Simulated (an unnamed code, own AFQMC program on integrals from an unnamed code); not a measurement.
# CHGe (doublet): quantum Monte Carlo beside coupled cluster at scale of all distances = 1.128, cc-pVDZ

Aim: compute CHGe (doublet) with auxiliary-field quantum Monte Carlo on the same integrals as coupled cluster, and set the energies side by side.

Computed with the unnamed code, Gaussian basis, and an in-house AFQMC program on its integrals; all values are calculated. Level: cc-pVDZ, frozen cores.

Plan: PBE (unrestricted); r2SCAN (unrestricted); PBE0 (unrestricted); B3LYP (unrestricted); wB97M-V (unrestricted); B2PLYP (unrestricted); CCSD(T) on ROHF; CCSDT(Q) on ROHF; Phaseless AFQMC, CISD trial on ROHF; Phaseless AFQMC, single-determinant trial on ROHF; Free-projection AFQMC, CISD trial on ROHF; Phaseless AFQMC, single-determinant trial on ROHF; Phaseless AFQMC, first-order trial on ROHF; CCSD(T) on UHF; CCSDT(Q) on UHF; Phaseless AFQMC, single-determinant trial on UHF; Phaseless AFQMC, single-determinant trial on UHF; Phaseless AFQMC, first-order trial on UHF.

12 further runs of the same task are left out: 12 that didn't finish.

## 1. The geometry

The geometry derives from a PBE0/def2-TZVP stationary point (not a proven minimum). All distances are scaled together. No spin-orbit coupling is included. The filled d shell of Ge may be among the frozen orbitals whatever the setting's name suggests; the logs give the count.

3 atoms, charge 0, spin multiplicity 2.

Atoms are counted from 1 here; the program's logs count them from 0.

Bond lengths: Ge1–C2 2.010 Å, Ge1–H3 1.739 Å. Angles: C2–Ge1–H3 180.0°.

## 2. PBE (unrestricted)

File in.yaml:

```yaml
crystal:
  periodic: [false, false, false]
  atoms:
    - {symbol: Ge, position_ang: [0.000000, 0.000000, 0.090539]}
    - {symbol: C, position_ang: [0.000000, 0.000000, -1.919677]}
    - {symbol: H, position_ang: [0.000000, 0.000000, 1.829138]}
basis:
  gaussian: {orbitals: cc-pVDZ}
magnetization: {spin_polarized: true, initial_magnetization: 1}
hamiltonian: {xc: {name: PBE}}
output: {orbitals: {seedname: orbitals}}
```

Command:

```bash
> dft run in.yaml --threads 1 --pin off --events-out ev --progress --plain --max-ram 1382MiB
```

What it wrote:

```text
Functional definition: PBE
  name "PBE"
  cite "Perdew, Burke & Ernzerhof, Phys. Rev. Lett. 77, 3865 (1996) doi:10.1103/PhysRevLett.77.3865"
  parent pbe
  parameter kappa = 0.804
  parameter beta = 0.06672455060314922
  exchange = pbe_x(kappa = kappa, mu = beta*pi^2/3)
  correlation = pbe_c(beta = beta)
504 factors; integrals over basis functions are off by at most 1.2e-3 eV
mean field evaluation 1: about -57544.2613 eV, gradient 3.8e1 eV
mean field evaluation 2: about -57450.9687 eV, gradient 8.2e1 eV
mean field evaluation 4: about -57553.7297 eV, gradient 5.7e0 eV
mean field evaluation 8: about -57554.0750 eV, gradient 2.3e-1 eV
mean field evaluation 16: about -57554.0759 eV, gradient 5.7e-4 eV
mean field evaluation 32: about -57551.2523 eV, gradient 4.9e-2 eV
mean field evaluation 64: about -57554.0759 eV, gradient 9.4e-6 eV
mean field -57554.07587415 eV, -2115.0732768211 hartree, gradient 9.4e-6 eV, S^2 0.761822; 10 other end points of the search recorded, 0 dependent functions left out
reference -57554.07590039 eV, -2115.0732777855 hartree; 20, 19 occupied and 26, 27 virtual orbitals, 504 factors
Total energy: -57554.07590039 eV, -2115.0732777855 hartree
```

It took 1.7 s on 1 thread of Intel Xeon 6975P-C (Granite Rapids), shared host.

From the report: ⟨S²⟩ of the determinant 0.762 (pure doublet: 0.75).

## 3. r2SCAN (unrestricted)

Edit in.yaml of step 2 so:

```diff
@@ -9,3 +9,2 @@
 magnetization: {spin_polarized: true, initial_magnetization: 1}
-hamiltonian: {xc: {name: PBE}}
-output: {orbitals: {seedname: orbitals}}
+hamiltonian: {xc: {name: r2SCAN}}
```

Same command.

What it wrote, shortened:

```text
Functional definition: r2SCAN
  name "r2SCAN"
  cite "Furness, Kaplan, Ning, Perdew & Sun, J. Phys. Chem. Lett. 11, 8208 (2020) doi:10.1021/acs.jpclett.0c02405"
  cite "Furness, Kaplan, Ning, Perdew & Sun, J. Phys. Chem. Lett. 11, 9248 (2020) doi:10.1021/acs.jpclett.0c03077"
  parent r2scan
[...]
504 factors; integrals over basis functions are off by at most 1.2e-3 eV
[...]
mean field -57562.81127074 eV, -2115.3942967247 hartree, gradient 2.2e-5 eV, S^2 0.965941; 6 other end points of the search recorded, 0 dependent functions left out
reference -57562.81127928 eV, -2115.3942970387 hartree; 20, 19 occupied and 26, 27 virtual orbitals, 504 factors
Total energy: -57562.81127928 eV, -2115.3942970387 hartree
```

Wall time 3.1 s (1 thread of Intel Xeon 6975P-C (Granite Rapids), shared host).

From the report: ⟨S²⟩ of the determinant 0.966 (pure doublet: 0.75).

## 4. PBE0 (unrestricted)

Edit in.yaml of step 3 so:

```diff
@@ -9,2 +9,3 @@
 magnetization: {spin_polarized: true, initial_magnetization: 1}
-hamiltonian: {xc: {name: r2SCAN}}
+hamiltonian: {xc: {name: PBE0}}
+output: {orbitals: {seedname: orbitals}}
```

Launched as before.

What it wrote, shortened:

```text
Functional definition: PBE0
  name "PBE0"
  cite "Adamo & Barone, J. Chem. Phys. 110, 6158 (1999) doi:10.1063/1.478522"
  cite "Perdew, Burke & Ernzerhof, Phys. Rev. Lett. 77, 3865 (1996) doi:10.1103/PhysRevLett.77.3865"
  parent pbe
[...]
504 factors; integrals over basis functions are off by at most 1.2e-3 eV
[...]
mean field -57555.10368976 eV, -2115.1110483482 hartree, gradient 1.3e-5 eV, S^2 1.020494; 3 other end points of the search recorded, 0 dependent functions left out
reference -57555.10370966 eV, -2115.1110490797 hartree; 20, 19 occupied and 26, 27 virtual orbitals, 504 factors
Total energy: -57555.10370966 eV, -2115.1110490797 hartree
```

Wall time 1.7 s (1 thread of Intel Xeon 6975P-C (Granite Rapids), shared host).

From the report: ⟨S²⟩ of the determinant 1.020 (pure doublet: 0.75).

## 5. B3LYP (unrestricted)

Edit in.yaml of step 4 so:

```diff
@@ -9,3 +9,2 @@
 magnetization: {spin_polarized: true, initial_magnetization: 1}
-hamiltonian: {xc: {name: PBE0}}
-output: {orbitals: {seedname: orbitals}}
+hamiltonian: {xc: {name: B3LYP}}
```

Same command.

What it wrote, shortened:

```text
Functional definition: B3LYP
  name "B3LYP"
  cite "Stephens, Devlin, Chabalowski & Frisch, J. Phys. Chem. 98, 11623 (1994) doi:10.1021/j100096a001"
  cite "Becke, Phys. Rev. A 38, 3098 (1988) doi:10.1103/PhysRevA.38.3098"
  cite "Lee, Yang & Parr, Phys. Rev. B 37, 785 (1988) doi:10.1103/PhysRevB.37.785"
  cite "Vosko, Wilk & Nusair, Can. J. Phys. 58, 1200 (1980) doi:10.1139/p80-159"
[...]
504 factors; integrals over basis functions are off by at most 1.2e-3 eV
[...]
mean field -57565.05495231 eV, -2115.4767505016 hartree, gradient 1.1e-5 eV, S^2 0.883101; 6 other end points of the search recorded, 0 dependent functions left out
reference -57565.05513776 eV, -2115.4767573168 hartree; 20, 19 occupied and 26, 27 virtual orbitals, 504 factors
Total energy: -57565.05513776 eV, -2115.4767573168 hartree
```

It took 2.5 s on 1 thread of Intel Xeon 6975P-C (Granite Rapids), shared host.

From the report: ⟨S²⟩ of the determinant 0.883 (pure doublet: 0.75).

## 6. wB97M-V (unrestricted)

Edit in.yaml of step 5 so:

```diff
@@ -9,2 +9,3 @@
 magnetization: {spin_polarized: true, initial_magnetization: 1}
-hamiltonian: {xc: {name: B3LYP}}
+hamiltonian: {xc: {name: wB97M-V}}
+output: {orbitals: {seedname: orbitals}}
```

The command is unchanged.

What it wrote, shortened:

```text
Functional definition: wB97M-V
  name "wB97M-V"
  cite "Mardirossian & Head-Gordon, J. Chem. Phys. 144, 214110 (2016) doi:10.1063/1.4952647"
  cite "Becke, J. Chem. Phys. 107, 8554 (1997) doi:10.1063/1.475007"
  cite "Vydrov & Van Voorhis, J. Chem. Phys. 133, 244103 (2010) doi:10.1063/1.3521275"
  # Of w^i u^j: cxij and so on, Table III.
[...]
  gx(w, u) = 1 - cx + cx01*u + cx10*w
  gss(w, u) = css00 + css04*u^4 + css10*w + css20*w^2 + css43*w^4*u^3
  gos(w, u) = cos00 + cos10*w + (cos20 + cos21*u)*w^2 + (cos60 + cos61*u)*w^6
[...]
      + integral(e_c_pw_mod_opposite_spin*gos(b97_w_opposite, b97_u_opposite)) + vv10(b, c)
504 factors; integrals over basis functions are off by at most 1.2e-3 eV
141 factors; integrals over basis functions are off by at most 2.1e-5 eV
[...]
mean field -57559.82944901 eV, -2115.2847167976 hartree, gradient 2.5e-5 eV, S^2 1.075988; 3 other end points of the search recorded, 0 dependent functions left out
reference -57559.82947846 eV, -2115.2847178797 hartree; 20, 19 occupied and 26, 27 virtual orbitals, 504 factors
Total energy: -57559.82947846 eV, -2115.2847178797 hartree
```

Wall time 4.2 s (1 thread of Intel Xeon 6975P-C (Granite Rapids), shared host).

From the report: ⟨S²⟩ of the determinant 1.076 (pure doublet: 0.75).

## 7. B2PLYP (unrestricted)

Edit in.yaml of step 6 so:

```diff
@@ -9,3 +9,3 @@
 magnetization: {spin_polarized: true, initial_magnetization: 1}
-hamiltonian: {xc: {name: wB97M-V}}
-output: {orbitals: {seedname: orbitals}}
+hamiltonian: {xc: {name: B2PLYP}}
+correlation: {electrons: outside_noble_gas}
```

The command is unchanged.

What it wrote, shortened:

```text
Functional definition: B2PLYP
  name "B2PLYP"
  cite "Grimme, J. Chem. Phys. 124, 034108 (2006) doi:10.1063/1.2148954"
  cite "Becke, Phys. Rev. A 38, 3098 (1988) doi:10.1103/PhysRevA.38.3098"
  cite "Lee, Yang & Parr, Phys. Rev. B 37, 785 (1988) doi:10.1103/PhysRevB.37.785"
[...]
504 factors; integrals over basis functions are off by at most 1.2e-3 eV
[...]
mean field -57549.32618437 eV, -2114.8987289412 hartree, gradient 3.6e-6 eV, S^2 1.366606; 6 other end points of the search recorded, 0 dependent functions left out
15 core orbitals not correlated: weight in the atoms' cores, before any rotation towards them, 0.999 or more for the frozen orbitals, at most 0.001 for the correlated occupied ones
reference -57549.32630268 eV, -2114.8987332892 hartree; 5, 4 occupied and 26, 27 virtual orbitals, 504 factors
second order -6.43811265 eV of doubles, -0.00000000 eV of singles
Total energy: -57551.06459310 eV, -2114.9626142837 hartree
```

Run time: 3 s. Hardware: 1 thread of Intel Xeon 6975P-C (Granite Rapids), shared host.

From the report: ⟨S²⟩ of the determinant 1.367 (pure doublet: 0.75). The determinant is far from a pure spin state, so its energy mixes those of several spin states (harmless only where they are near-degenerate, as at dissociation).

## 8. CCSD(T) on ROHF

Edit in.yaml of step 7 so:

```diff
@@ -8,4 +8,3 @@
   gaussian: {orbitals: cc-pVDZ}
-magnetization: {spin_polarized: true, initial_magnetization: 1}
-hamiltonian: {xc: {name: B2PLYP}}
-correlation: {electrons: outside_noble_gas}
+magnetization: {spin_polarized: false, initial_magnetization: 1}
+correlation: {method: ccsd_t, electrons: outside_noble_gas, hamiltonian_folder: ham}
```

Same command.

What it wrote, shortened:

```text
Functional definition: HF
  name "HF"
  cite "Fock, Z. Phys. 61, 126 (1930) doi:10.1007/BF01340294"
  parent pbe
[...]
504 factors; integrals over basis functions are off by at most 1.2e-3 eV
[...]
mean field -57511.67105014 eV, -2113.5149282817 hartree, gradient 1.7e-6 eV, S^2 0.750000; 11 other end points of the search recorded, 0 dependent functions left out
[...]
determinant -57511.67105014 eV, -2113.5149282817 hartree, with singles and doubles -57518.37616112 eV, -2113.7613365657 hartree
determinant -57509.48885676 eV, -2113.4347341542 hartree, with singles and doubles -57515.82134175 eV, -2113.6674486852 hartree
determinant -57509.39344871 eV, -2113.4312279731 hartree, with singles and doubles -57515.27974191 eV, -2113.6475452583 hartree
determinant -57508.84611929 eV, -2113.4111139880 hartree, with singles and doubles -57516.52919409 eV, -2113.6934617790 hartree
unrestricted determinant -57512.89282657 eV, -2113.5598277376 hartree, S^2 1.9632
15 core orbitals not correlated: weight in the atoms' cores, before any rotation towards them, 0.999 or more for the frozen orbitals, at most 0.000 for the correlated occupied ones
reference -57511.67105014 eV, -2113.5149282817 hartree; 5, 4 occupied and 26, 27 virtual orbitals, 504 factors
second order -5.76187428 eV of doubles, -0.05532232 eV of singles
cycle   1  -6.70137820 eV  change    3.7e-3 eV  update   6.1e-3
[...]
cycle  12  -6.71029663 eV  change    3.5e-6 eV  update   8.7e-6
perturbative correction -0.51357596 eV, -0.0188735685 hartree
Total energy: -57518.89492273 eV, -2113.7804007031 hartree
```

It took 12 s on 1 thread of Intel Xeon 6975P-C (Granite Rapids), shared host.

From the report: correlation -7.2239 eV; T1 0.080; largest double amplitude 0.20.

This run also writes the integrals to the folder ham.

## 9. CCSDT(Q) on ROHF

Edit in.yaml of step 8 so:

```diff
@@ -9,2 +9,2 @@
 magnetization: {spin_polarized: false, initial_magnetization: 1}
-correlation: {method: ccsd_t, electrons: outside_noble_gas, hamiltonian_folder: ham}
+correlation: {method: ccsdt_q, electrons: outside_noble_gas}
```

Same command.

What it wrote, shortened:

```text
Functional definition: HF
  name "HF"
  cite "Fock, Z. Phys. 61, 126 (1930) doi:10.1007/BF01340294"
  parent pbe
[...]
866 factors; integrals over basis functions are off by at most 2.4e-7 eV
[...]
mean field -57511.67112844 eV, -2113.5149311593 hartree, gradient 2.9e-6 eV, S^2 0.750000; 10 other end points of the search recorded, 0 dependent functions left out
[...]
determinant -57511.67112844 eV, -2113.5149311593 hartree, with singles and doubles -57518.37624578 eV, -2113.7613396768 hartree
determinant -57509.48893821 eV, -2113.4347371477 hartree, with singles and doubles -57515.82143810 eV, -2113.6674522263 hartree
determinant -57509.39353096 eV, -2113.4312309957 hartree, with singles and doubles -57515.27983827 eV, -2113.6475487997 hartree
determinant -57508.84621336 eV, -2113.4111174448 hartree, with singles and doubles -57516.52927058 eV, -2113.6934645900 hartree
unrestricted determinant -57512.89291018 eV, -2113.5598308103 hartree, S^2 1.9632
15 core orbitals not correlated: weight in the atoms' cores, before any rotation towards them, 0.999 or more for the frozen orbitals, at most 0.000 for the correlated occupied ones
reference -57511.67112844 eV, -2113.5149311593 hartree; 5, 4 occupied and 26, 27 virtual orbitals, 866 factors
second order -5.76191104 eV of doubles, -0.05532210 eV of singles
cycle   1  -5.95616868 eV  change   -1.4e-1 eV  update   1.7e-1
[...]
cycle  29  -7.25227875 eV  change   -8.9e-7 eV  update   4.3e-7
perturbative correction -0.08030752 eV, -0.0029512470 hartree
Total energy: -57519.00371471 eV, -2113.7843987345 hartree
```

Run time: 23 s. Hardware: 1 thread of Intel Xeon 6975P-C (Granite Rapids), shared host.

From the report: correlation -7.3326 eV; T1 0.082; largest double amplitude 0.23.

## 10. Phaseless AFQMC, CISD trial on ROHF

It reads the integrals that the CCSD(T) run on this determinant wrote.

Command:

```bash
> afqmc ham --method phaseless --trial cisd --walkers 60 --populations 1 --least-time 40 --time-step 0.005 --steps-per-block 50 --equilibration-blocks 28 --max-blocks 300 --target-error 0.00036 --factor-cut 1e-05 --start spin_pure --seed 7188 --release-times 0.24,0.51,0.99,1.62,2.4 --release-step 0.03 --release-every 4 --taylor-order 6
```

What it wrote:

```text
orbitals 31  electrons 5 4  factors 226 of 504
reference energy -2113.51492828 Eh
CCSD correlation -0.24659877 Eh in 18 cycles, weight of the determinant in the CISD state 0.7364
energy of the start -2113.761527 Eh
 block  time / (1/Eh)  mean weight  energy / Eh
     1     0.250  0.9992  -2113.758020
     2     0.500  1.0002  -2113.758816
     3     0.750  0.9997  -2113.765082
     4     1.000  1.0012  -2113.766947
     5     1.250  0.9998  -2113.773111
     6     1.500  1.0004  -2113.776606
     7     1.750  1.0006  -2113.781954
     8     2.000  1.0000  -2113.771191
     9     2.250  0.9993  -2113.771762
    10     2.500  0.9987  -2113.771313
    17     4.250  0.9984  -2113.775678
    25     6.250  1.0004  -2113.783959
    33     8.250  0.9989  -2113.773147
    41    10.250  0.9995  -2113.771382
    49    12.250  1.0021  -2113.780661
    57    14.250  0.9995  -2113.769173
    65    16.250  1.0003  -2113.783905
    73    18.250  1.0003  -2113.775017
    81    20.250  0.9984  -2113.792703
    89    22.250  0.9996  -2113.783475
    97    24.250  0.9986  -2113.777309
   105    26.250  1.0007  -2113.788573
   113    28.250  1.0003  -2113.784698
   121    30.250  0.9991  -2113.790539
   129    32.250  0.9996  -2113.769208
   137    34.250  1.0004  -2113.785951
   145    36.250  1.0010  -2113.769664
   153    38.250  1.0012  -2113.770516
   161    40.250  0.9990  -2113.782155
   169    42.250  0.9993  -2113.781775
   177    44.250  1.0003  -2113.784726
   185    46.250  1.0021  -2113.781734
   193    48.250  1.0037  -2113.761422
   201    50.250  1.0005  -2113.768770
   209    52.250  1.0026  -2113.778619
   217    54.250  0.9989  -2113.776953
   225    56.250  0.9998  -2113.767208
   233    58.250  1.0004  -2113.802521
   241    60.250  1.0011  -2113.784541
   249    62.250  0.9979  -2113.797557
   257    64.250  1.0000  -2113.795808
   265    66.250  0.9997  -2113.766089
   273    68.250  1.0006  -2113.770352
   281    70.250  1.0022  -2113.769692
   289    72.250  1.0011  -2113.779866
   297    74.250  0.9975  -2113.786141
   305    76.250  1.0004  -2113.783398
   313    78.250  1.0015  -2113.790734
   321    80.250  0.9983  -2113.763214
blocks merged  error / Eh  count
     1  0.000528  300
     2  0.000637  150
     4  0.000786  75
     8  0.000852  37
    16  0.000959  18
    32  0.000765  9
released: time / (1/Eh)  energy / Eh  error  mean overlap
  0.24  -2113.779805  0.001372  0.9937
  0.51  -2113.780167  0.001058  1.0035
  0.99  -2113.781423  0.001446  1.0219
  1.62  -2113.781874  0.001100  1.0215
  2.40  -2113.782859  0.001804  1.0236
energy -2113.777793 +/- 0.000959 Eh
```

Energy -57518.8240 ± 0.0261 eV. Caveats: constraint bias not in the error; error above the target.

## 11. Phaseless AFQMC, single-determinant trial on ROHF

It reads the integrals that the CCSD(T) run on this determinant wrote.

Command:

```bash
> afqmc ham --method phaseless --trial hf --walkers 120 --populations 1 --least-time 40 --time-step 0.005 --steps-per-block 20 --equilibration-blocks 112 --max-blocks 600 --target-error 0.00108 --factor-cut 1e-05 --start spin_pure --seed 9082 --taylor-order 6
```

What it wrote:

```text
orbitals 31  electrons 5 4  factors 226 of 504
reference energy -2113.51492828 Eh
CCSD correlation -0.24659877 Eh in 18 cycles, weight of the determinant in the CISD state 0.7364
energy of the start -2113.514930 Eh
 block  time / (1/Eh)  mean weight  energy / Eh
     1     0.100  1.0007  -2113.549228
     2     0.200  1.0008  -2113.582561
     3     0.300  1.0003  -2113.600249
     4     0.400  1.0026  -2113.618426
     5     0.500  1.0013  -2113.631180
     6     0.600  1.0010  -2113.645344
     7     0.700  1.0014  -2113.667014
     8     0.800  1.0013  -2113.671352
     9     0.900  0.9998  -2113.680143
    10     1.000  1.0014  -2113.691939
    18     1.800  1.0001  -2113.746412
    35     3.500  1.0005  -2113.733640
    52     5.200  1.0004  -2113.787983
    69     6.900  1.0015  -2113.777294
    86     8.600  0.9994  -2113.751138
   103    10.300  0.9998  -2113.852223
   120    12.000  0.9993  -2113.734927
   137    13.700  1.0002  -2113.821693
   154    15.400  1.0000  -2113.818146
   171    17.100  1.0003  -2113.752163
   188    18.800  0.9993  -2113.779337
   205    20.500  0.9999  -2113.756602
   222    22.200  0.9998  -2113.734163
   239    23.900  0.9985  -2113.801866
   256    25.600  1.0006  -2113.799078
   273    27.300  1.0005  -2113.771423
   290    29.000  1.0016  -2113.775738
   307    30.700  1.0012  -2113.790935
   324    32.400  1.0010  -2113.778519
   341    34.100  0.9999  -2113.777488
   358    35.800  0.9995  -2113.763744
   375    37.500  1.0013  -2113.795372
   392    39.200  1.0005  -2113.751739
   409    40.900  1.0006  -2113.765522
   426    42.600  0.9975  -2113.736928
   443    44.300  0.9959  -2113.792850
   460    46.000  1.0001  -2113.731514
   477    47.700  0.9992  -2113.740002
   494    49.400  1.0005  -2113.776809
   511    51.100  1.0023  -2113.801682
   528    52.800  1.0005  -2113.785401
   545    54.500  1.0006  -2113.791966
   562    56.200  0.9993  -2113.757184
   579    57.900  1.0008  -2113.786674
   596    59.600  1.0003  -2113.756534
   613    61.300  0.9998  -2113.753526
   630    63.000  0.9994  -2113.762395
   647    64.700  0.9983  -2113.756496
   664    66.400  0.9994  -2113.786804
   681    68.100  1.0016  -2113.734128
   698    69.800  0.9992  -2113.738063
blocks merged  error / Eh  count
     1  0.001187  600
     2  0.001585  300
     4  0.002097  150
     8  0.002626  75
    16  0.003386  37
    32  0.004427  18
    64  0.003386  9
energy -2113.768001 +/- 0.004427 Eh
```

Energy -57518.5575 ± 0.1205 eV. The run doesn't count as converged. Caveats: constraint bias not in the error; error not settled; error above the target.

## 12. Free-projection AFQMC, CISD trial on ROHF

It reads the integrals that the CCSD(T) run on this determinant wrote.

Command:

```bash
> afqmc ham --method free --trial cisd --walkers 60 --time-step 0.03 --max-blocks 80 --target-error 0.00036 --factor-cut 1e-05 --seed 5521 --times 0,0.3,0.6,1.2,1.8,2.4,3.6,4.8,6 --taylor-order 8
```

What it wrote:

```text
orbitals 31  electrons 5 4  factors 226 of 504
reference energy -2113.51492828 Eh
CCSD correlation -0.24659877 Eh in 18 cycles, weight of the determinant in the CISD state 0.7364
repeat  energy at the last time / Eh  error
    10  -2113.783237  0.008104
    20  -2113.781251  0.003942
    30  -2113.782075  0.003274
    40  -2113.783197  0.002825
    50  -2113.783738  0.002533
    60  -2113.783512  0.002430
    70  -2113.783858  0.002250
    80  -2113.783482  0.002108
time / (1/Eh)  energy / Eh  error  mean overlap
  0.00  -2113.761182  0.000378  1.3546
  0.30  -2113.770312  0.000552  1.3558
  0.60  -2113.775005  0.000548  1.3642
  1.20  -2113.778536  0.000653  1.3947
  1.80  -2113.780595  0.000819  1.3978
  2.40  -2113.782085  0.000831  1.4143
  3.60  -2113.783957  0.001332  1.4461
  4.80  -2113.783551  0.001853  1.4236
  6.00  -2113.783482  0.002108  1.4645
energy -2113.783482 +/- 0.002108 Eh
```

Energy -57518.9788 ± 0.0574 eV. The run doesn't count as converged. Caveats: remainder of the start not in the error; error above the target.

[end of part 1 of 2]
